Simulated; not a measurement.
# EuCoGe3 (I4mm): the equilibrium volume, part 2 of 2

At what volume is EuCoGe3 (I4mm) free of pressure?

DFT PBE, scalar-relativistic, plane waves, PAW.

## Step 3: Full relaxation

input.yaml

```yaml
crystal:
  lattice:
    - [-2.15144234, 2.15144234, 4.94564505]
    - [2.15144234, -2.15144234, 4.94564505]
    - [2.15144234, 2.15144234, -4.94564505]
  atoms:
    - { symbol: Co, position: [0.65732027, 0.65732027, 0.0] }
    - { symbol: Eu, position: [0.99712673, 0.99712673, 0.0], spin: 7.3 }
    - { symbol: Ge, position: [0.42741127, 0.42741127, 0.0] }
    - { symbol: Ge, position: [0.75062285, 0.25062285, 0.5] }
    - { symbol: Ge, position: [0.25062285, 0.75062285, 0.5] }
basis:
  ecutwfc: 420
kpoints:
  mp_grid: { grid: [10, 10, 10] }
hamiltonian:
  xc: pbe
scf:
  occupations: { method: gaussian, width: 0.05 }
  lower_state_search: "off"
output:
  forces: true
  stress: true
  eigenvalues: true
  populations: true
  hubbard: { sites: [{ species: Eu, l: f }] }
magnetization:
  spin_polarized: true
relax:
  adjacent_minimum: "off"
  f_tol: 0.005
  max_steps: 80
  cell: { stress_tol: 0.05 }
```

The run is started by

```sh
$ dft run input.yaml --threads 8 --pin off --max-ram 14336MiB --backend cpu --events-out ev --progress --plain --runs-dir out
```

The program printed:

```text
Warning: RAYON_NUM_THREADS=8 ignored (pool sized by the plan → 8); use --threads N
Eu: projections on atomic orbitals take those of the free atom [Kr 4d10] 4f7 5s2 5p6 5d0 6s2, of charge +0.00 (hamiltonian.pseudopotentials.projection_atoms); the dataset's partial waves leave at most 1.0e-3 of an orbital's norm unspanned inside its sphere
Engine: dft, aarch64-unknown-linux-gnu
Pseudopotentials: kind: paw
Pseudopotential: Co, paw, valence charge 17, recommended cutoff 420 eV (normal), Co.paw
Pseudopotential: Eu, paw, valence charge 17, recommended cutoff 420 eV (normal), Eu.paw
Pseudopotential: Ge, paw, valence charge 14, recommended cutoff 420 eV (normal), Ge.paw
Functional definition: PBE
  parameter kappa = 0.804
  parameter beta = 0.06672455060314922
  exchange = pbe_x(kappa = kappa, mu = beta*pi^2/3)
  correlation = pbe_c(beta = beta)
Crystal: 5 atoms, lattice volume = 91.568 Å³
Basis set: ecut = 420 eV, 1761 PW (Γ), exchange–correlation on 80×80×80 points (8 copies of the dense FFT grid, shifted against one another)
Bands: 50, of which v1, the nominal top of the filled ones, is band 38 counted from 1 (37 counted from 0)
Symmetry: 8 space group operations
Space group: I4mm (ITA 107), of the structure as read, at distance tolerance 4.5e-5 Å
Magnetic group: BNS 107.227 (UNI 887), of the structure as read, at distance tolerance 4.5e-5 Å
k-points: 102 of 1000 (time reversal used)
Non-local potential: Co, projectors of the file, l = 0: 3, l = 1: 2, l = 2: 3, l = 3: 1
Non-local potential: Eu, projectors of the file, l = 0: 3, l = 1: 2, l = 2: 2, l = 3: 3
Non-local potential: Ge, projectors of the file, l = 0: 2, l = 1: 2, l = 2: 3, l = 3: 1
PAW form: soft (Blöchl's): semilocal exchange-correlation on the pseudo side does not see the compensation charge
PAW one-centre angular grid: Co, 590 points (default); XC on 64 Gauss nodes
PAW one-centre angular grid: Eu, 590 points (default); XC on 64 Gauss nodes
PAW one-centre angular grid: Ge, 590 points (default); XC on 64 Gauss nodes
Initial density: superposition of atomic densities (chi_scale 0.1, normalization cell)
Starting moments: Σ|m| = 7.3 μB on 1 of 5 sites
Initial wavefunctions: pseudopotential atomic-orbital guess
Functional: x = pbe(κ = 0.804, μ = 0.2195149727645171), c = pbe(β = 0.06672455060314922)
SCF iter   1: F=—  HF=-26780.129631 eV  |F-HF|=—  |Δ(HF+E_count)|=         —  Δρ=2.04e-1 (↑2.04e-1 ↓1.73e-1)  dr2=2.39e1  dr2_m=2.51e1  M=7.100 μB ∫|m|=7.266 μB  β_m=1.00  ethr=3.10e-3  ⟨swp⟩=6.2  Hψ=35016  notcnv=0  defer=2
preconditioner: auto → Kerker (q_TF=auto, 2.645 Å⁻¹)  [metal: Δε(μ)=0.004 eV  Ē_g=16.964 eV  σ=0.050 eV  W_gap=0.05  n_scr=32 (ndim 8)  ℏωp=31.5 eV  f_vac=0.000  D(μ)=1.76/eV (n_scr^D=10)]
spin=Collinear: Kerker preconditioning applied to the charge; magnetization (m = ρ↑ − ρ↓) channel mixes plain (no charge-response kernel on spin).
SCF iter   2: F=—  HF=-26773.044428 eV  |F-HF|=—  |Δ(HF+E_count)|=    7.09e0  Δρ=7.77e-2 (↑7.77e-2 ↓6.73e-2)  dr2=9.61e0  dr2_m=4.13e-1  M=6.875 μB ∫|m|=7.210 μB  β_m=1.00  ethr=3.10e-3  ⟨swp⟩=3.2  Hψ=26336  notcnv=0  defer=666
SCF iter   3: F=—  HF=-26775.522836 eV  |F-HF|=—  |Δ(HF+E_count)|=    2.48e0  Δρ=3.93e-2 (↑3.93e-2 ↓2.31e-2)  dr2=5.30e0  dr2_m=2.03e-1  M=6.436 μB ∫|m|=6.689 μB  β_m=0.30  ethr=3.10e-3  ⟨swp⟩=2.4  Hψ=21556  notcnv=0  defer=697
SCF iter   4: F=—  HF=-26778.033026 eV  |F-HF|=—  |Δ(HF+E_count)|=    2.51e0  Δρ=3.02e-2 (↑3.02e-2 ↓1.24e-2)  dr2=1.62e0  dr2_m=1.33e-1  M=6.897 μB ∫|m|=7.122 μB  β_m=1.00  ethr=3.10e-3  ⟨swp⟩=2.3  Hψ=16777  notcnv=0  defer=696
SCF iter   5: F=—  HF=-26779.221642 eV  |F-HF|=—  |Δ(HF+E_count)|=    1.19e0  Δρ=3.82e-2 (↑3.82e-2 ↓3.09e-2)  dr2=3.82e0  dr2_m=1.07e-1  M=6.579 μB ∫|m|=6.831 μB  β_m=0.30  ethr=2.13e-3  ⟨swp⟩=3.3  Hψ=19755  notcnv=0  defer=748
SCF iter   6: F=—  HF=-26779.541058 eV  |F-HF|=—  |Δ(HF+E_count)|=   3.19e-1  Δρ=1.13e-2 (↑1.13e-2 ↓4.00e-3)  dr2=1.78e-1  dr2_m=1.63e-2  M=6.782 μB ∫|m|=7.025 μB  β_m=1.00  ethr=2.13e-3  ⟨swp⟩=2.8  Hψ=17532  notcnv=0  defer=729
SCF iter   7: F=—  HF=-26779.873159 eV  |F-HF|=—  |Δ(HF+E_count)|=   3.32e-1  Δρ=3.69e-3 (↑3.69e-3 ↓2.00e-3)  dr2=8.52e-3  dr2_m=5.65e-3  M=6.695 μB ∫|m|=6.914 μB  β_m=0.30  ethr=2.34e-4  ⟨swp⟩=2.7  Hψ=19882  notcnv=0  defer=710
SCF iter   8: F=—  HF=-26779.994508 eV  |F-HF|=—  |Δ(HF+E_count)|=   1.21e-1  Δρ=7.63e-3 (↑7.63e-3 ↓3.39e-3)  dr2=7.09e-2  dr2_m=1.09e-2  M=6.676 μB ∫|m|=6.883 μB  β_m=0.30  ethr=1.12e-5  ⟨swp⟩=2.4  Hψ=19898  notcnv=0  defer=707
SCF iter   9: F=—  HF=-26780.053946 eV  |F-HF|=—  |Δ(HF+E_count)|=   5.94e-2  Δρ=2.40e-3 (↑2.40e-3 ↓2.20e-3)  dr2=1.38e-2  dr2_m=4.20e-4  M=6.710 μB ∫|m|=6.931 μB  β_m=1.00  ethr=1.12e-5  ⟨swp⟩=2.2  Hψ=19221  notcnv=0  defer=709
SCF iter  10: F=—  HF=-26780.084990 eV  |F-HF|=—  |Δ(HF+E_count)|=   3.10e-2  Δρ=1.85e-3 (↑1.85e-3 ↓1.73e-3)  dr2=1.01e-2  dr2_m=2.12e-4  M=6.708 μB ∫|m|=6.929 μB  β_m=0.30  ethr=1.12e-5  ⟨swp⟩=2.2  Hψ=15861  notcnv=0  defer=709
SCF iter  11: F=—  HF=-26780.099231 eV  |F-HF|=—  |Δ(HF+E_count)|=   1.42e-2  Δρ=1.67e-3 (↑1.67e-3 ↓2.83e-4)  dr2=2.52e-3  dr2_m=6.53e-4  M=6.703 μB ∫|m|=6.924 μB  β_m=0.30  ethr=1.12e-5  ⟨swp⟩=2.3  Hψ=12736  notcnv=0  defer=709
SCF iter  12: F=—  HF=-26780.106386 eV  |F-HF|=—  |Δ(HF+E_count)|=   7.15e-3  Δρ=4.51e-4 (↑4.51e-4 ↓2.23e-4)  dr2=2.01e-4  dr2_m=4.41e-5  M=6.712 μB ∫|m|=6.939 μB  β_m=1.00  ethr=3.32e-6  ⟨swp⟩=2.0  Hψ=15285  notcnv=0  defer=709
SCF iter  13: F=—  HF=-26780.110192 eV  |F-HF|=—  |Δ(HF+E_count)|=   3.81e-3  Δρ=3.40e-4 (↑3.40e-4 ↓1.53e-4)  dr2=2.00e-4  dr2_m=1.04e-5  M=6.714 μB ∫|m|=6.943 μB  β_m=1.00  ethr=2.64e-7  ⟨swp⟩=2.1  Hψ=16236  notcnv=0  defer=709
SCF iter  14: F=—  HF=-26780.112221 eV  |F-HF|=—  |Δ(HF+E_count)|=   2.03e-3  Δρ=2.68e-4 (↑2.68e-4 ↓1.59e-4)  dr2=8.39e-5  dr2_m=1.59e-5  M=6.711 μB ∫|m|=6.940 μB  β_m=0.30  ethr=2.63e-7  ⟨swp⟩=2.0  Hψ=17350  notcnv=0  defer=709
Mixer restart at iter 14: flushing history
spin-set hold released at iteration 14 (site moments contracting): the magnetisation degrees of freedom join the quasi-Newton model from the next iteration; the mixer history was flushed
SCF iter  15: F=—  HF=-26780.113151 eV  |F-HF|=—  |Δ(HF+E_count)|=   9.31e-4  Δρ=2.54e-4 (↑2.54e-4 ↓8.23e-5)  dr2=9.83e-5  dr2_m=8.94e-6  M=6.713 μB ∫|m|=6.944 μB  β_m=0.65  ethr=1.10e-7  ⟨swp⟩=2.0  Hψ=16767  notcnv=0  defer=709
SCF iter  16: F=—  HF=-26780.114204 eV  |F-HF|=—  |Δ(HF+E_count)|=   1.05e-3  Δρ=1.81e-3 (↑1.81e-3 ↓1.29e-4)  dr2=2.87e-3  dr2_m=7.39e-4  M=6.702 μB ∫|m|=6.927 μB  β_m=0.41  ethr=1.10e-7  ⟨swp⟩=2.2  Hψ=17716  notcnv=0  defer=709  recentre
SCF iter  17: F=—  HF=-26780.114083 eV  |F-HF|=—  |Δ(HF+E_count)|=   1.21e-4  Δρ=6.19e-4 (↑6.19e-4 ↓4.66e-4)  dr2=8.85e-4  dr2_m=6.26e-6  M=6.712 μB ∫|m|=6.945 μB  β_m=0.32  ethr=1.10e-7  ⟨swp⟩=2.1  Hψ=17666  notcnv=0  defer=707
SCF iter  18: F=—  HF=-26780.114089 eV  |F-HF|=—  |Δ(HF+E_count)|=   6.40e-6  Δρ=1.58e-4 (↑1.58e-4 ↓1.00e-4)  dr2=1.50e-5  dr2_m=1.09e-5  M=6.711 μB ∫|m|=6.942 μB  β_m=0.66  ethr=1.10e-7  ⟨swp⟩=2.0  Hψ=17063  notcnv=0  defer=707
SCF iter  19: F=—  HF=-26780.114093 eV  |F-HF|=—  |Δ(HF+E_count)|=   3.09e-6  Δρ=2.00e-4 (↑2.00e-4 ↓8.46e-5)  dr2=4.39e-5  dr2_m=9.83e-6  M=6.710 μB ∫|m|=6.941 μB  β_m=0.66  ethr=1.97e-8  ⟨swp⟩=1.0  Hψ=9512  notcnv=0  defer=707
SCF iter  20: F=—  HF=-26780.114091 eV  |F-HF|=—  |Δ(HF+E_count)|=   1.83e-6  Δρ=2.60e-5 (↑1.68e-5 ↓2.60e-5)  dr2=3.60e-7  dr2_m=3.03e-7  M=6.711 μB ∫|m|=6.943 μB  β_m=0.83  ethr=1.97e-8  ⟨swp⟩=2.0  Hψ=10605  notcnv=0  defer=707
SCF iter  21: F=—  HF=-26780.114091 eV  |F-HF|=—  |Δ(HF+E_count)|=   3.93e-7  Δρ=7.14e-5 (↑7.14e-5 ↓2.76e-5)  dr2=7.55e-6  dr2_m=6.58e-7  M=6.711 μB ∫|m|=6.944 μB  β_m=0.83  ethr=4.74e-10  ⟨swp⟩=2.0  Hψ=17275  notcnv=0  defer=707
iter 22 did not close the SCF: its close was put off until two iterations running show no level that it waits for move by more than its bar (scf_convergence_deferred on its scf_iter line)
SCF iter  22: F=-26780.114091 eV  HF=-26780.114091 eV  |F-HF|=7.51e-8  |Δ(HF+E_count)|=   3.32e-7  Δρ=5.76e-6 (↑5.76e-6 ↓2.10e-6)  dr2=5.58e-8  dr2_m=4.22e-9  M=6.711 μB ∫|m|=6.944 μB  β_m=0.63  ethr=1.32e-10  ⟨swp⟩=10.5  Hψ=49829  notcnv=0
SCF iter  23: F=-26780.114091 eV  HF=-26780.114091 eV  |F-HF|=5.56e-9  |Δ(HF+E_count)|=   5.20e-9  Δρ=2.20e-6 (↑2.20e-6 ↓1.66e-6)  dr2=8.68e-9  dr2_m=4.35e-10  M=6.711 μB ∫|m|=6.944 μB  ethr=7.34e-11  ⟨swp⟩=2.4  Hψ=31866  notcnv=0
SCF 1 converged in 23 iterations: F = -26780.114091 eV  dr2 = 8.68e-9
relax step   1: F+E_penalty+E_count = -26780.11409076 eV  Δ(F+E_penalty+E_count) = +0.000e0 eV  max|allowed force component| = 3.483e-2 eV/Å  Δτ_max = 0.0000 Å  P = +0.831 GPa  Ω = 91.568 Å³  (23 SCF iters, dr2 threshold 1.00e-7 eV, accepted)
[... 19 lines left out ...]
relax step   2: F+E_penalty+E_count = -26780.11597954 eV  Δ(F+E_penalty+E_count) = -1.889e-3 eV  max|allowed force component| = 2.682e-2 eV/Å  Δτ_max = 0.0103 Å  P = +0.017 GPa  Ω = 92.443 Å³  energy of the carried Pulay correction = -3.626e-4 eV  (10 SCF iters, dr2 threshold 5.00e-7 eV, accepted)
[... 14 lines left out ...]
relax step   3: F+E_penalty+E_count = -26780.11611587 eV  Δ(F+E_penalty+E_count) = -1.363e-4 eV  max|allowed force component| = 8.998e-3 eV/Å  Δτ_max = 0.0033 Å  P = +0.021 GPa  Ω = 92.419 Å³  energy of the carried Pulay correction = -3.527e-4 eV  (9 SCF iters, dr2 threshold 4.49e-8 eV, accepted)
[... 14 lines left out ...]
relax step   4: F+E_penalty+E_count = -26780.11613103 eV  Δ(F+E_penalty+E_count) = -1.516e-5 eV  max|allowed force component| = 9.957e-4 eV/Å  Δτ_max = 0.0015 Å  P = +0.003 GPa  Ω = 92.426 Å³  energy of the carried Pulay correction = -3.559e-4 eV  (9 SCF iters, dr2 threshold 5.06e-9 eV, accepted)
[... 16 lines left out ...]
relax step   5: F+E_penalty+E_count = -26780.11647443 eV  Δ(F+E_penalty+E_count) = -3.434e-4 eV  max|allowed force component| = 1.012e-3 eV/Å  Δτ_max = 0.0000 Å  P = +0.005 GPa  Ω = 92.426 Å³  stress off target by 4.72e-3 GPa  SCF on the basis re-selected at this cell (its energy is not comparable with the rows above)  (12 SCF iters)
basis re-selected at this cell: Δ(F+E_penalty+E_count) = -3.434e-4 eV, ΔP = +0.001 GPa vs the last step (what re-selecting the basis moved, of the pressure what is left beyond the Pulay correction that the steps carried, after the strain that the cell walked since its last selection, with what the two solves' SCF thresholds leave and, on support functions, any second-order correction that the steps lacked; it is no measure of the basis error at this ecutwfc). This SCF's stress stands 4.72e-3 GPa from its target on what of the cell is left free (relax.cell.stress_tol is 5.00e-2 GPa) and its largest allowed force component is 1.01e-3 eV/Å (relax.f_tol is 5.00e-3 eV/Å): within both
SCF converged after 12 iterations
Magnetization: 6.7131 μB (41.3566 up, 34.6434 down)
Absolute magnetization: 6.9465 μB (∫|ρ↑−ρ↓|, with the PAW one-centre terms)
Spin contamination: 0.1499 ħ² per cell (⟨S²⟩ above its minimum at these occupations)
Per-site moments (μB) at R_I (Å): [(-0.06248824459862106, 0.9401550518062324), (6.64309520074367, 1.2908674537008449), (-0.003815648744775879, 0.9401550518062324), (-0.009627459214562421, 0.9688120384253073), (-0.009627459214562248, 0.9688120384253073)]
Free energy (F): -26780.116474 eV
Harris-Foulkes:  -26780.116474 eV  (|F-HF|=7.28e-12)
Internal energy: -26780.113282 eV  (E = F + TS)
E sigma→0 (E₀):  -26780.114878 eV
Entropy (-TS):   -0.003192 eV (-0.638 meV/atom)
Fermi energy:    13.110175 eV
--- Per-component energies (eV) ---
  E_band       = -551.077218
  E_kinetic    = 1149.185043
  E_local      = -11849.726222  (includes V_loc(G=0)·N_el)
  E_nonlocal   = 2170.917832
  E_hartree    = 5113.633717
  E_xc         = -568.396343
  E_vxc        = -609.082455  (∫ρ·V_xc dr)
  E_paw        = -13955.910474  (= ΣΔE_a)
  E_vpaw       = -1639.639846  (= ΣTr[D̂ρ^β])
  E_aug_tail   = 0.000955  (compensation charges beyond the density's cutoff)
  E_ewald      = -8839.817790
  E_smearing   = -0.003192  (= −TS)
  E_closure    = 0.000000  (closes the sum)
  Σ components = -26780.116474   (vs F -26780.116474, Δ=0.00e0)
--- Forces (eV/Å), atoms counted from 1 ---
  atom   1  Co    -0.00000000    -0.00000000    -0.00083053
  atom   2  Eu     0.00000000     0.00000000     0.00095253
  atom   3  Ge    -0.00000000     0.00000000     0.00101244
  atom   4  Ge     0.00000000     0.00000000    -0.00056732
  atom   5  Ge    -0.00000000    -0.00000000    -0.00056732
  max |Σ_I F_I| component: 2.01e-7 eV/Å
--- Stress (GPa, compression-positive) ---
        0.004717       0.000000      -0.000000
        0.000000       0.004717       0.000000
       -0.000000       0.000000       0.004553
  P = ⅓ Tr σ = 0.0047 GPa (0.047 kbar)
--- Band table (eV; the first three rows and the last of 204) ---
  k-point 0 ↑: bands = ["-81.3718", "-44.7119", "-44.7119", "-44.6378", "-27.9887", "-11.3117", "-11.2940", "-11.2811", "-11.2811", "-11.2524", "-11.2025", "-11.1885", "-11.1885", "-11.1654", "-11.1580", "-11.1580", "-11.1415", "-11.1221", "-11.1221", "-11.1162", "-6.7749", "-6.6968", "-6.6968", "1.2281", "6.1075", "7.0060", "9.3600", "9.3600", "9.3819", "11.0349", "11.6744", "11.7528", "12.2677", "12.2677", "12.5482", "12.5482", "12.7949", "12.7949", "12.8175", "12.8686", "12.9045", "13.8998", "13.8998", "13.9734", "14.8011", "16.3194", "17.4993", "17.8574", "17.8574", "18.1603"]
[... 3 lines left out ...]
--- Relaxed structure (4 steps of the walk, 4 accepted, 1 SCFs on fresh bases) ---
  F+E_penalty+E_count = -26780.11647443 eV   max|allowed force component| = 1.012e-3 eV/Å   (the final SCF, on the basis selected at the relaxed cell)
  cell:  # Å, volume = 92.4265 Å³
    - [-2.15943651076513, 2.15943651076513, 4.955136631606674]
    - [2.15943651076513, -2.15943651076513, 4.955136631606674]
    - [2.15943651076513, 2.15943651076513, -4.955136631606674]
  atoms:
    - { symbol: Co, position: [0.6575505940904296, 0.6575505940904296, -4.282635122291218e-34] }
    - { symbol: Eu, position: [0.9965016841381188, 0.9965016841381188, -1.4598256322073002e-33] }
    - { symbol: Ge, position: [0.42757068320192837, 0.42757068320192837, -1.8977245848012556e-33] }
    - { symbol: Ge, position: [0.7507405042847619, 0.25074050428476186, 0.5] }
    - { symbol: Ge, position: [0.25074050428476186, 0.7507405042847619, 0.5] }
--- Löwdin populations: 5 sites ---
  site symbol       q [e]    m [muB]
     0     Co     16.5513    -0.0649
     1     Eu     17.1211     6.8370
     2     Ge     14.0216    -0.0183
     3     Ge     14.0438    -0.0217
     4     Ge     14.0438    -0.0217
  spilling = 0.002874 (of n_electrons = 76.000000)
--- Occupation matrices: 1 shell (Löwdin-built; ε = 2.00e-2, provisional) ---
  Eu1 f_4F: site group C4v (4mm)
  Eu1 f_4F up     Tr n = 6.7184  λ = 0.927 0.950 0.952 0.952 0.963 0.987 0.987  [z3 1.00 A1(1.00) | 4× z(x2-y2) 0.25 E(0.50) | 2× xz2 0.41 E(1.00)]
  Eu1 f_4F dn     Tr n = 0.0443  λ = 0.004 0.004 0.006 0.007 0.007 0.007 0.009  [7× z3 0.14 E(0.57)]
  Tr n, λ and their labels are of the run-group-symmetrised matrices; stabiliser: 8 of 16 elements of G0×{1,Θ} (closed), max defect 2.6e-15 at τ = 4.2e-3
```

Run time: 2 min. Hardware: 8 threads of Arm Neoverse V2, shared host; peak memory 0.81 GiB.

Relaxation path:

```
step  energy from step 1 (meV/atom)  largest force component (eV/Å)  pressure (GPa)  volume (Å³/atom)
   1                            0.0                           0.035            0.83            18.314
   2                           -0.4                           0.027            0.02            18.489
   3                           -0.4                           0.009            0.02            18.484
   4                           -0.4                           0.001            0.00            18.485
   5                           -0.5                           0.001            0.00            18.485
```

Step 1 is the start. Step 5 repeats the geometry before it on a plane-wave basis chosen anew for the final cell, which shifts the energy by -0.1 meV/atom.

Read off: volume 18.485 Å³/atom, pressure 0.00 GPa, metallic, spin moments in the atoms' spheres Co -0.06; Eu 6.64 μB.

## Step 4: The cell, before and after

How the cell compares, before and after:

| cell as typed | before | after | change |
| --- | --- | --- | --- |
| a (Å) | 5.807 | 5.821 | +0.2 % |
| b (Å) | 5.807 | 5.821 | +0.2 % |
| c (Å) | 5.807 | 5.821 | +0.2 % |
| α (°) | 136.51 | 136.45 | -0.06° |
| β (°) | 136.51 | 136.45 | -0.06° |
| γ (°) | 63.20 | 63.29 | +0.09° |
| volume (Å³/atom) | 18.314 | 18.485 | +0.9 % |
| shortest distance (Å) | 2.274 | 2.279 | +0.2 % |
| space group | I4mm | I4mm | same |

## Step 5: Summary of results

This closing draws on all 2 parts. Changes of volume or cell count from the first structure of part 1.

```
               quantity                                                                      value
                 volume                                                             18.485 Å³/atom
               pressure                                                                   0.00 GPa
      conventional cell  a = 4.319 Å, b = 4.319 Å, c = 9.910 Å, α = 90.00°, β = 90.00°, γ = 90.00°
        gap on the mesh                                                               none (metal)
spin moments in spheres                                                       Co -0.06; Eu 6.64 μB
```

In words: Over the 2 runs shown the cell moved from 18.31 to 18.49 Å³/atom, a change of +0.9 %, where the pressure is zero within 0.01 GPa. No U acts on the 4f shell, so its levels can lie too near the Fermi level. Spin–orbit coupling is left out, though the cell holds Eu; it splits the 4f levels.
